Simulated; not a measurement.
# C: lattice vibrations and screening, part 2 of 4

The task, for C: relax the cell, relax to small forces and stress, get the zone-centre modes and read the electric field gradients at the nuclei.

DFT PBE+D3(BJ), scalar-relativistic, plane waves, PAW. The steps go on from the part before.

### 4 Relaxation repeated from the new cell

File input.yaml:

```yaml
crystal:
  lattice:
    - [1.2324308153, 0.711544263, 6.9327422814]
    - [-1.2324308153, 0.711544263, 6.9327422814]
    - [0.0, -1.4230885259, 6.9327422814]
  atoms:
    - { symbol: C, position: [0.9188290042, 0.9188290042, 0.9188290042] }
    - { symbol: C, position: [0.2521423956, 0.2521423956, 0.2521423956] }
    - { symbol: C, position: [0.7478576044, 0.7478576044, 0.7478576044] }
    - { symbol: C, position: [0.0811709958, 0.0811709958, 0.0811709958] }
basis:
  ecutwfc: 420
kpoints:
  mp_grid: { grid: [18, 18, 18] }
hamiltonian:
  xc: pbe
  dispersion: d3bj
scf:
  occupations: { method: gaussian, width: 0.01 }
output:
  forces: true
  stress: true
  eigenvalues: true
  write_density: true
  write_potential: true
  elf: true
  volumetric_format: npy
relax:
  adjacent_minimum: "off"
  f_tol: 0.005
  max_steps: 80
  cell: { stress_tol: 0.05 }
```

Launch:

```console
> dft run input.yaml --threads 1 --pin off --max-ram 2560MiB --backend cpu --events-out ev --progress --plain --runs-dir out
```

What it wrote:

```text
Warning: RAYON_NUM_THREADS=1 ignored (pool sized by the plan → 1); use --threads N
basis.fft_grid_basis auto: the FFT boxes are laid along the combinations [[1, -1, 0], [0, 1, 0], [0, -1, 1]] of the cell's own vectors, 2.465, 7.077 and 2.465 Å long. The dense box has 18×48×18 points. Along the cell's own vectors, as sized, it would have 48×48×48, 7.11 times as many. Of the 12 symmetry operations that the crystal satisfies within crystal.symmetry.tolerance (time reversal apart; of a slab, those that keep its plane) the dense box along the cell's own vectors carries 12, and the one as laid loses 8 of those. basis.fft_grid_basis: typed keeps the cell's own vectors: state it where this run's energies or levels are differenced outside the engine with another run's, or held beside a run that keeps those vectors. Those combinations have planes normal to reciprocal vector 3, as the cell's own vectors have. Each planar average written beside output.write_density, output.write_potential has a row for each plane of the box: 18. The volumetric files lie along those combinations, not along the cell's own vectors: a cube or XSF file states them, and fields.json those of NumPy files.
Engine: dft, aarch64-unknown-linux-gnu
Pseudopotentials: kind: paw
Pseudopotential: C, paw, valence charge 4, recommended cutoff 420 eV (normal), C.paw
Functional definition: PBE
  parameter kappa = 0.804
  parameter beta = 0.06672455060314922
  exchange = pbe_x(kappa = kappa, mu = beta*pi^2/3)
  correlation = pbe_c(beta = beta)
Crystal: 4 atoms, lattice volume = 36.477 Å³
Basis set: ecut = 420 eV, 695 PW (Γ), FFT grids on a1−a2, a2, −a2+a3, exchange–correlation on 36×96×36 points (8 copies of the dense FFT grid, shifted against one another)
Bands: 12, of which v1, the nominal top of the filled ones, is band 8 counted from 1 (7 counted from 0)
Symmetry: 12 space group operations
Space group: R-3m (ITA 166), of the structure as read, at distance tolerance 3.3e-5 Å
k-points: 580 of 5832
Non-local potential: C, projectors of the file, l = 0: 2, l = 1: 2, l = 2: 1
PAW form: soft (Blöchl's): semilocal exchange-correlation on the pseudo side does not see the compensation charge
PAW one-centre angular grid: C, 110 points (default); XC on 64 Gauss nodes
Initial density: superposition of atomic densities (neutral atoms: chi_scale 0, normalization atom), corrected by the library's trained network
Initial wavefunctions: pseudopotential atomic-orbital guess
Functional: x = pbe(κ = 0.804, μ = 0.2195149727645171), c = pbe(β = 0.06672455060314922)
SCF iter   1: F=—  HF=-1004.323468 eV  |F-HF|=—  |Δ(HF+E_count)|=         —  Δρ=2.83e-3  dr2=3.47e-3  ethr=1.77e-3  ⟨swp⟩=6.0  Hψ=40726  notcnv=0
preconditioner: auto → none  [insulator: Δε(μ)=0.244 eV  Ē_g=15.692 eV  σ=0.010 eV  W_gap=1.00  n_scr=4 (ndim 8)  ℏωp=24.6 eV  f_vac=0.027  D(μ)=0.00/eV (n_scr^D=0)  ε∞_Penn≈3.5]
SCF iter   2: F=—  HF=-1004.323086 eV  |F-HF|=—  |Δ(HF+E_count)|=   3.82e-4  Δρ=1.12e-3  dr2=3.59e-4  ethr=2.17e-5  ⟨swp⟩=2.9  Hψ=18138  notcnv=0
SCF iter   3: F=—  HF=-1004.323257 eV  |F-HF|=—  |Δ(HF+E_count)|=   1.71e-4  Δρ=4.64e-4  dr2=1.45e-4  ethr=2.24e-6  ⟨swp⟩=2.2  Hψ=13188  notcnv=0
SCF iter   4: F=—  HF=-1004.323246 eV  |F-HF|=—  |Δ(HF+E_count)|=   1.06e-5  Δρ=2.31e-4  dr2=4.22e-6  ethr=9.09e-7  ⟨swp⟩=2.0  Hψ=10044  notcnv=0
SCF iter   5: F=—  HF=-1004.323229 eV  |F-HF|=—  |Δ(HF+E_count)|=   1.71e-5  Δρ=4.45e-5  dr2=5.48e-7  ethr=2.64e-8  ⟨swp⟩=2.0  Hψ=12554  notcnv=0
SCF iter   6: F=-1004.323229 eV  HF=-1004.323229 eV  |F-HF|=2.54e-8  |Δ(HF+E_count)|=   5.50e-8  Δρ=8.43e-6  dr2=1.43e-8  ethr=6.25e-10  ⟨swp⟩=9.9  Hψ=51631  notcnv=0
SCF 1 converged in 6 iterations: F = -1004.323229 eV  dr2 = 1.43e-8
relax step   1: F+E_penalty+E_count = -1004.32322928 eV  Δ(F+E_penalty+E_count) = +0.000e0 eV  max|allowed force component| = 1.580e-4 eV/Å  Δτ_max = 0.0000 Å  P = -0.014 GPa  Ω = 36.477 Å³  (6 SCF iters, dr2 threshold 1.00e-7 eV, accepted)
Initial density: handed on by an earlier stage of this run
Initial wavefunctions: pseudopotential atomic-orbital guess (no wavefunctions were taken with the density)
iter 1 solved again at ethr=1.36e-7 eV; its pass at ethr=3.10e-3 eV (dr2=2.18e-5 eV) is discarded
SCF iter   1: F=—  HF=-1004.323263 eV  |F-HF|=—  |Δ(HF+E_count)|=         —  Δρ=8.54e-6  dr2=1.45e-8  ethr=1.36e-7  ⟨swp⟩=3.9  Hψ=61435  notcnv=0
preconditioner: auto → none  [insulator: Δε(μ)=0.247 eV  Ē_g=15.670 eV  σ=0.010 eV  W_gap=1.00  n_scr=4 (ndim 8)  ℏωp=24.6 eV  f_vac=0.030  D(μ)=0.00/eV (n_scr^D=0)  ε∞_Penn≈3.5]
SCF iter   2: F=—  HF=-1004.323229 eV  |F-HF|=—  |Δ(HF+E_count)|=   3.40e-5  Δρ=4.37e-6  dr2=3.43e-9  ethr=9.08e-11  ⟨swp⟩=3.2  Hψ=14466  notcnv=0
SCF iter   3: F=—  HF=-1004.323229 eV  |F-HF|=—  |Δ(HF+E_count)|=   1.07e-8  Δρ=2.20e-6  dr2=7.93e-10  ethr=2.14e-11  ⟨swp⟩=2.1  Hψ=11422  notcnv=0
SCF iter   4: F=—  HF=-1004.323229 eV  |F-HF|=—  |Δ(HF+E_count)|=   3.97e-9  Δρ=4.20e-7  dr2=7.30e-11  ethr=4.96e-12  ⟨swp⟩=2.0  Hψ=11576  notcnv=0
SCF iter   5: F=-1004.323229 eV  HF=-1004.323229 eV  |F-HF|=0.00e0  |Δ(HF+E_count)|=  7.98e-11  Δρ=1.25e-7  dr2=8.78e-12  ethr=1.00e-12  ⟨swp⟩=6.3  Hψ=30958  notcnv=0
SCF 2 converged in 5 iterations: F = -1004.323229 eV  dr2 = 8.78e-12
relax step   2: F+E_penalty+E_count = -1004.32322929 eV  Δ(F+E_penalty+E_count) = -6.235e-9 eV  max|allowed force component| = 1.461e-4 eV/Å  Δτ_max = 0.0000 Å  P = -0.014 GPa  Ω = 36.477 Å³  stress off target by 2.33e-2 GPa  SCF on the basis re-selected at this cell (its energy is not comparable with the rows above)  (5 SCF iters)
basis re-selected at this cell: Δ(F+E_penalty+E_count) = -6.235e-9 eV, ΔP = -0.000 GPa vs the last step (what re-selecting the basis moved, of the pressure what is left beyond the Pulay correction that the steps carried, after the strain that the cell walked since its last selection, with what the two solves' SCF thresholds leave and, on support functions, any second-order correction that the steps lacked; it is no measure of the basis error at this ecutwfc). This SCF's stress stands 2.33e-2 GPa from its target on what of the cell is left free (relax.cell.stress_tol is 5.00e-2 GPa) and its largest allowed force component is 1.46e-4 eV/Å (relax.f_tol is 5.00e-3 eV/Å): within both
SCF converged after 5 iterations
Free energy (F): -1004.323229 eV
Harris-Foulkes:  -1004.323229 eV  (|F-HF|=0.00e0)
Internal energy: -1004.323229 eV  (E = F + TS)
E sigma→0 (E₀):  -1004.323229 eV
Fermi energy:    6.631415 eV
--- Per-component energies (eV) ---
  E_band       = -39.969054
  E_kinetic    = 363.776160
  E_local      = -648.805083  (includes V_loc(G=0)·N_el)
  E_nonlocal   = 109.225383
  E_hartree    = 200.427304
  E_xc         = -192.057037
  E_vxc        = -237.795205  (∫ρ·V_xc dr)
  E_paw        = -397.384912  (= ΣΔE_a)
  E_vpaw       = -27.224914  (= ΣTr[D̂ρ^β])
  E_aug_tail   = 0.000031  (compensation charges beyond the density's cutoff)
  E_ewald      = -438.903318
  E_disp       = -0.601757  (pairwise vdW)
  E_smearing   = -0.000000  (= −TS)
  E_closure    = 0.000000  (closes the sum)
  Σ components = -1004.323229   (vs F -1004.323229, Δ=0.00e0)
--- Forces (eV/Å), atoms counted from 1 ---
  atom   1  C     -0.00000000    -0.00000000    -0.00014607
  atom   2  C      0.00000000     0.00000000     0.00013031
  atom   3  C     -0.00000000    -0.00000000    -0.00013031
  atom   4  C      0.00000000     0.00000000     0.00014607
  max |Σ_I F_I| component: 2.71e-20 eV/Å
--- Stress (GPa, compression-positive) ---
       -0.009682      -0.000000      -0.000000
       -0.000000      -0.009682      -0.000000
       -0.000000      -0.000000      -0.023284
  P = ⅓ Tr σ = -0.0142 GPa (-0.142 kbar)
--- Band table (eV; the first three rows and the last of 580) ---
  k-point 0: bands = ["-12.9954", "-12.7579", "-1.7648", "-0.0873", "3.6149", "3.6149", "3.6163", "3.6163", "10.6681", "14.9901", "14.9901", "14.9986"]
  k-point 1: bands = ["-12.9217", "-12.6857", "-1.6743", "-0.0045", "3.3132", "3.3216", "3.4561", "3.4616", "10.7619", "15.0307", "15.0339", "15.3039"]
  k-point 2: bands = ["-12.7011", "-12.4695", "-1.4037", "0.2431", "2.4890", "2.5077", "3.0375", "3.0470", "11.0436", "15.0609", "15.0811", "16.1898"]
  k-point 579: bands = ["-12.9038", "-12.8557", "-1.1093", "-0.8930", "3.6074", "3.6074", "3.6247", "3.6247", "12.8386", "13.3092", "14.9672", "14.9672"]
--- Relaxed structure (1 steps of the walk, 1 accepted, 1 SCFs on fresh bases) ---
  F+E_penalty+E_count = -1004.32322929 eV   max|allowed force component| = 1.461e-4 eV/Å   (the final SCF, on the basis selected at the relaxed cell)
  cell:  # Å, volume = 36.4771 Å³
    - [1.232430815296209, 0.7115442629855218, 6.93274228139829]
    - [-1.232430815296209, 0.7115442629855218, 6.93274228139829]
    - [0.0, -1.4230885259210446, 6.932742281403422]
  atoms:
    - { symbol: C, position: [0.9188290041999999, 0.9188290041999999, 0.9188290041999999] }
    - { symbol: C, position: [0.25214239559999996, 0.25214239559999996, 0.25214239560000007] }
    - { symbol: C, position: [0.7478576043999999, 0.7478576043999999, 0.7478576044] }
    - { symbol: C, position: [0.0811709958, 0.0811709958, 0.0811709958] }
```

Wall time 73 s (1 thread of Arm Neoverse N1, shared host); peak memory 0.52 GiB.

The steps of the relaxation:

```csv
step,energy from step 1 (eV/cell),largest force component (eV/Å),pressure (GPa),volume (Å³)
1,0.0000,0.0002,-0.01,36.48
2,0.0000,0.0001,-0.01,36.48
```

Step 1 is the start. Step 2 repeats the geometry before it on a plane-wave basis chosen anew for that cell, so its energy need not be comparable with the rows above.

Lengths and angles in the start's conventional setting:

|  | before | after | change |
| --- | --- | --- | --- |
| a (Å) | 2.465 | 2.465 | 0.0 % |
| b (Å) | 2.465 | 2.465 | 0.0 % |
| c (Å) | 20.798 | 20.798 | 0.0 % |
| volume (Å³/atom) | 9.12 | 9.12 | 0.0 % |
| shortest distance (Å) | 1.423 | 1.423 | 0.0 % |
| space group (0.01 Å) | R-3m | R-3m | same |

Forces and stress were held to the start's 12 operations: a distortion of lower symmetry was not tested.

Axes a, b and c in the maps are those of this run's conventional cell (a, b, c = 2.465, 2.465, 20.798 Å).

Density in a lattice plane of the grid's cell (edges 2.46 and 20.80 Å, at 0.000 of the third edge), which holds C.

Ten even steps from ' ' (0.01 e/Å³) to '@' (1.87 e/Å³):
```
==--::..::--
##**==--==**
            
            
@@@@**==**@@
....      ..
            
  ..==%%==..
    ..::..  
            
    ..::..  
  ..==%%==..
            
....      ..
@@@@**==**@@
            
            
##**==--==**
==--::..::--
            
```
Columns run along the first of these edges and rows up along the second, over one cell in 6 and 20 even steps from the bottom left corner. Atoms in the plane (fractional): C at (0.00, 0.92), C at (0.00, 0.25), C at (0.00, 0.75), C at (0.00, 0.08).

ELF in the same plane.

Ten even steps from '0' (0.00) to '9' (0.92):
```
676467
378587
110001
543234
068586
653235
001110
028982
016861
000000
016861
028982
001110
653235
068586
543234
110001
378587
676467
000000
```
Columns run along the first of these edges and rows up along the second, over one cell in 6 and 20 even steps from the bottom left corner. Atoms in the plane (fractional): C at (0.00, 0.92), C at (0.00, 0.25), C at (0.00, 0.75), C at (0.00, 0.08).

Both are smooth fields of the valence electrons: close to the nuclei they are not physical.

Maxima of ELF outside the ion cores: 0.94 on the C–C line, 0.7 Å from C.

[end of part 2 of 4]
